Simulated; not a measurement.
# AsH₂Se (quartet): one geometry, many settings at distance As1–Se2 = 2.145 Å

What do other methods and options give for AsH₂Se (quartet) at this geometry, and how long do they take?

Computed with an electronic-structure code, Gaussian basis. Level: the settings change from run to run.

30 further runs of the same task are left out: 27 that didn't finish, 3 set aside as unsound or not needed.

## (1) The system

The geometry derives from a PBE0/def2-TZVP stationary point (not a proven minimum). One bond is set to the value named and the two fragments are kept rigid. No spin-orbit coupling is included. The filled d shell of As, Se may be among the frozen orbitals whatever the setting's name suggests; the logs give the count.

4 atoms, charge 0, spin multiplicity 4.

Atoms are counted from 1 here; the program's logs count them from 0.

Bond lengths: As1–Se2 2.145 Å, As1–H3 1.517 Å, As1–H4 1.551 Å. Angles: Se2–As1–H3 92.7°, Se2–As1–H4 172.6°, H3–As1–H4 94.7°.

## (2) CISDT/STO-3G

The input, in.yaml:

```yaml
crystal:
  periodic: [false, false, false]
  atoms:
    - {symbol: As, position_ang: [0.000013, -0.021101, 1.075831]}
    - {symbol: Se, position_ang: [-0.000007, 0.004017, -1.069022]}
    - {symbol: H, position_ang: [-0.000054, 1.492992, 1.165885]}
    - {symbol: H, position_ang: [-0.000368, -0.239166, 2.611145]}
basis:
  gaussian: {orbitals: STO-3G}
magnetization: {spin_polarized: false, initial_magnetization: 3}
correlation: {active_space: {ras: {orbitals: [5, 3, 2], electrons: 13, max_holes: 3, max_particles: 3}, fixed_orbitals: true}}
output: {forces: true}
```

Launch:

```console
dft run in.yaml --threads 1 --pin off --events-out ev --progress --plain --max-ram 2393MiB
```

Standard output:

```text
Functional definition: HF
  name "HF"
  cite "Fock, Z. Phys. 61, 126 (1930) doi:10.1007/BF01340294"
  parent pbe
  exchange = exact_x
  correlation = 0
382 factors; integrals over basis functions are off by at most 2.0e-5 eV
mean field evaluation 1: about -124732.1918 eV, gradient 6.4e0 eV
mean field evaluation 2: about -124732.2153 eV, gradient 6.4e0 eV
mean field evaluation 4: about -124732.8518 eV, gradient 7.1e-1 eV
mean field evaluation 8: about -124732.8612 eV, gradient 3.5e-3 eV
mean field evaluation 16: about -124732.8609 eV, gradient 1.4e-1 eV
mean field -124732.86117048 eV, -4583.8481010453 hartree, gradient 3.5e-6 eV, S^2 3.750000; 4 other end points of the search recorded, 0 dependent functions left out
reference -124732.86117048 eV, -4583.8481010453 hartree; 36, 33 occupied and 2, 5 virtual orbitals, 382 factors
state -124734.33299027 eV, -4583.9021894250 hartree
the calculation of the forces begins
Total energy: -124734.33299027 eV, -4583.9021894250 hartree
Atom 0 at     0.000013    -0.021101     1.075831 Å, force    -0.000901    -0.433989     6.349797 eV/Å
Atom 1 at    -0.000007     0.004017    -1.069022 Å, force     0.000496     0.514165    -7.782691 eV/Å
Atom 2 at    -0.000054     1.492992     1.165885 Å, force    -0.000043    -0.544632     0.039947 eV/Å
Atom 3 at    -0.000368    -0.239166     2.611145 Å, force     0.000449     0.464456     1.392946 eV/Å
Dipole moment:     0.000048     0.093775     0.139235 e Å
```

Run time: 1.3 s. Hardware: 1 thread of Arm Neoverse V2, shared host.

From the report: 5,400 determinants.

## (3) CASSCF(3,4)/STO-3G

Changes to in.yaml since step 2:

```diff
@@ -10,3 +10,2 @@
 magnetization: {spin_polarized: false, initial_magnetization: 3}
-correlation: {active_space: {ras: {orbitals: [5, 3, 2], electrons: 13, max_holes: 3, max_particles: 3}, fixed_orbitals: true}}
-output: {forces: true}
+correlation: {active_space: {window: {electrons: 3, orbitals: 4}}}
```

The command is unchanged.

Standard output:

```text
Functional definition: HF
  name "HF"
  cite "Fock, Z. Phys. 61, 126 (1930) doi:10.1007/BF01340294"
  parent pbe
  exchange = exact_x
  correlation = 0
382 factors; integrals over basis functions are off by at most 2.0e-5 eV
mean field evaluation 1: about -124732.1918 eV, gradient 6.4e0 eV
mean field evaluation 2: about -124732.2153 eV, gradient 6.4e0 eV
mean field evaluation 4: about -124732.8518 eV, gradient 7.1e-1 eV
mean field evaluation 8: about -124732.8612 eV, gradient 3.5e-3 eV
mean field evaluation 16: about -124732.8609 eV, gradient 1.4e-1 eV
mean field -124732.86117048 eV, -4583.8481010453 hartree, gradient 3.5e-6 eV, S^2 3.750000; 4 other end points of the search recorded, 0 dependent functions left out
reference -124732.86117048 eV, -4583.8481010453 hartree; 36, 33 occupied and 2, 5 virtual orbitals, 382 factors
state -124732.86117048 eV, -4583.8481010453 hartree
Total energy: -124732.86117048 eV, -4583.8481010453 hartree
```

Wall time 1.2 s (1 thread of Arm Neoverse V2, shared host).

From the report: 4 determinants; active occupations 1.00, 1.00, 1.00, 0.00. With so small a space the active step adds no correlation: the energy is the mean field's.

## (4) BCCD on UHF/cc-pVDZ

Changes to in.yaml since step 3:

```diff
@@ -8,4 +8,4 @@
 basis:
-  gaussian: {orbitals: STO-3G}
-magnetization: {spin_polarized: false, initial_magnetization: 3}
-correlation: {active_space: {window: {electrons: 3, orbitals: 4}}}
+  gaussian: {orbitals: cc-pVDZ}
+magnetization: {spin_polarized: true, initial_magnetization: 3}
+correlation: {method: bccd, electrons: outside_noble_gas}
```

The command is unchanged.

Standard output, shortened:

```text
Functional definition: HF
  name "HF"
  cite "Fock, Z. Phys. 61, 126 (1930) doi:10.1007/BF01340294"
  parent pbe
[...]
741 factors; integrals over basis functions are off by at most 1.2e-3 eV
[...]
mean field -126125.59034312 eV, -4635.0299541141 hartree, gradient 1.9e-6 eV, S^2 3.781933; 5 other end points of the search recorded, 0 dependent functions left out
determinant -126125.59034312 eV, -4635.0299541141 hartree, with singles and doubles -126131.78127093 eV, -4635.2574665145 hartree
determinant -126124.91489070 eV, -4635.0051316953 hartree, with singles and doubles -126130.86885174 eV, -4635.2239357279 hartree
28 core orbitals not correlated: weight in the atoms' cores, before any rotation towards them, 1.000 or more for the frozen orbitals, at most 0.000 for the correlated occupied ones
reference -126125.59034312 eV, -4635.0299541141 hartree; 8, 5 occupied and 28, 31 virtual orbitals, 741 factors
second order -5.25484055 eV of doubles, -0.00000000 eV of singles
cycle   1  -6.18153144 eV  change    9.4e-3 eV  update   9.4e-3
[...]
cycle   9  -6.18017561 eV  change    1.8e-6 eV  update   9.3e-6
Total energy: -126131.77051873 eV, -4635.2570713786 hartree
```

Run time: 7 s. Hardware: 1 thread of Arm Neoverse V2, shared host.

From the report: ⟨S²⟩ of the determinant 3.782 (pure quartet: 3.75); correlation -6.1802 eV; largest double amplitude 0.04.

## (5) BCCD(T) on UHF/6-31G*

Changes to in.yaml since step 4:

```diff
@@ -8,4 +8,5 @@
 basis:
-  gaussian: {orbitals: cc-pVDZ}
+  gaussian: {orbitals: "6-31G*"}
 magnetization: {spin_polarized: true, initial_magnetization: 3}
-correlation: {method: bccd, electrons: outside_noble_gas}
+correlation: {method: bccd_t, electrons: outside_noble_gas}
+accuracy: high
```

The command is unchanged.

Standard output, shortened:

```text
Functional definition: HF
  name "HF"
  cite "Fock, Z. Phys. 61, 126 (1930) doi:10.1007/BF01340294"
  parent pbe
[...]
1252 factors; integrals over basis functions are off by at most 4.0e-9 eV
[...]
mean field -126110.96353997 eV, -4634.4924290125 hartree, gradient 2.7e-8 eV, S^2 3.782433; 5 other end points of the search recorded, 0 dependent functions left out
determinant -126110.96353997 eV, -4634.4924290125 hartree, with singles and doubles -126116.73172693 eV, -4634.7044059738 hartree
determinant -126110.30287400 eV, -4634.4681499860 hartree, with singles and doubles -126115.81441094 eV, -4634.6706952327 hartree
28 core orbitals not correlated: weight in the atoms' cores, before any rotation towards them, 1.000 or more for the frozen orbitals, at most 0.000 for the correlated occupied ones
reference -126110.96353997 eV, -4634.4924290125 hartree; 8, 5 occupied and 38, 41 virtual orbitals, 1252 factors
second order -4.86425246 eV of doubles, -0.00000000 eV of singles
cycle   1  -5.75747306 eV  change   -9.1e-2 eV  update   1.5e-2
[...]
cycle  24  -5.76193196 eV  change  -8.2e-13 eV  update   1.5e-9
perturbative correction -0.19126692 eV, -0.0070289297 hartree
Total energy: -126116.91673885 eV, -4634.7112050362 hartree
```

Run time: 16 s. Hardware: 1 thread of Arm Neoverse V2, shared host.

From the report: ⟨S²⟩ of the determinant 3.782 (pure quartet: 3.75); correlation -5.9532 eV; largest double amplitude 0.04.

## (6) CCSD(T) on UHF/cc-pVDZ

Changes to in.yaml since step 5:

```diff
@@ -8,5 +8,5 @@
 basis:
-  gaussian: {orbitals: "6-31G*"}
+  gaussian: {orbitals: cc-pVDZ}
 magnetization: {spin_polarized: true, initial_magnetization: 3}
-correlation: {method: bccd_t, electrons: outside_noble_gas}
-accuracy: high
+correlation: {method: ccsd_t, electrons: valence}
+output: {forces: true}
```

Launched as before.

Standard output, shortened:

```text
Functional definition: HF
  name "HF"
  cite "Fock, Z. Phys. 61, 126 (1930) doi:10.1007/BF01340294"
  parent pbe
[...]
741 factors; integrals over basis functions are off by at most 1.2e-3 eV
[...]
mean field -126125.59034312 eV, -4635.0299541141 hartree, gradient 1.9e-6 eV, S^2 3.781933; 5 other end points of the search recorded, 0 dependent functions left out
determinant -126125.59034312 eV, -4635.0299541141 hartree, with singles and doubles -126132.65816208 eV, -4635.2896916699 hartree
determinant -126124.91489070 eV, -4635.0051316953 hartree, with singles and doubles -126131.74226293 eV, -4635.2560329970 hartree
18 core orbitals not correlated: weight in the atoms' cores, before any rotation towards them, 1.000 or more for the frozen orbitals, at most 0.000 for the correlated occupied ones
reference -126125.59034312 eV, -4635.0299541141 hartree; 18, 15 occupied and 28, 31 virtual orbitals, 741 factors
second order -6.20251674 eV of doubles, -0.00000000 eV of singles
cycle   1  -7.06746739 eV  change    3.5e-4 eV  update   1.1e-3
[...]
cycle  11  -7.06789095 eV  change    2.9e-7 eV  update   2.4e-7
perturbative correction -0.21691792 eV, -0.0079715865 hartree
[...]
Total energy: -126132.87515199 eV, -4635.2976659022 hartree
Atom 0 at     0.000013    -0.021101     1.075831 Å, force    -0.000432    -0.578253     4.808278 eV/Å
Atom 1 at    -0.000007     0.004017    -1.069022 Å, force     0.000305     0.347351    -6.212061 eV/Å
Atom 2 at    -0.000054     1.492992     1.165885 Å, force    -0.000025     0.100022    -0.042098 eV/Å
Atom 3 at    -0.000368    -0.239166     2.611145 Å, force     0.000152     0.130879     1.445881 eV/Å
Dipole moment:     0.000010     0.052921    -0.031364 e Å
```

Wall time 36 s (1 thread of Arm Neoverse V2, shared host).

From the report: ⟨S²⟩ of the determinant 3.782 (pure quartet: 3.75); correlation -7.2848 eV; T1 0.016; largest double amplitude 0.04.

## (7) The runs in one table

Where basis and cores are those of an earlier UCCSDT(Q)/cc-pVDZ run (-126132.0017 eV), and the state is the same kind, the miss against it is given.

```csv
level,correlated,functions,energy (eV),from UCCSDT(Q) (meV),time
CISDT/STO-3G,outside noble gas,38,-124734.3330,,1.3 s
"CASSCF(3,4)/STO-3G",,38,-124732.8612,,1.2 s
BCCD on UHF/cc-pVDZ,outside noble gas,64,-126131.7705,231.1,7 s
BCCD(T) on UHF/6-31G*,outside noble gas,74,-126116.9167,,16 s
CCSD(T) on UHF/cc-pVDZ,valence,64,-126132.8752,,36 s
```

## (8) Summary of results

| quantity | value |
| --- | --- |
| runs | 5 |
| quickest | CASSCF(3,4)/STO-3G, 1.2 s |
| slowest | CCSD(T) on UHF/cc-pVDZ, 36 s |

Total energies in different bases, with other cores or another treatment of relativity can't be set against each other. CCSD(T) on UHF/cc-pVDZ took 30 times as long as CASSCF(3,4)/STO-3G; the jobs differ in more than the method.
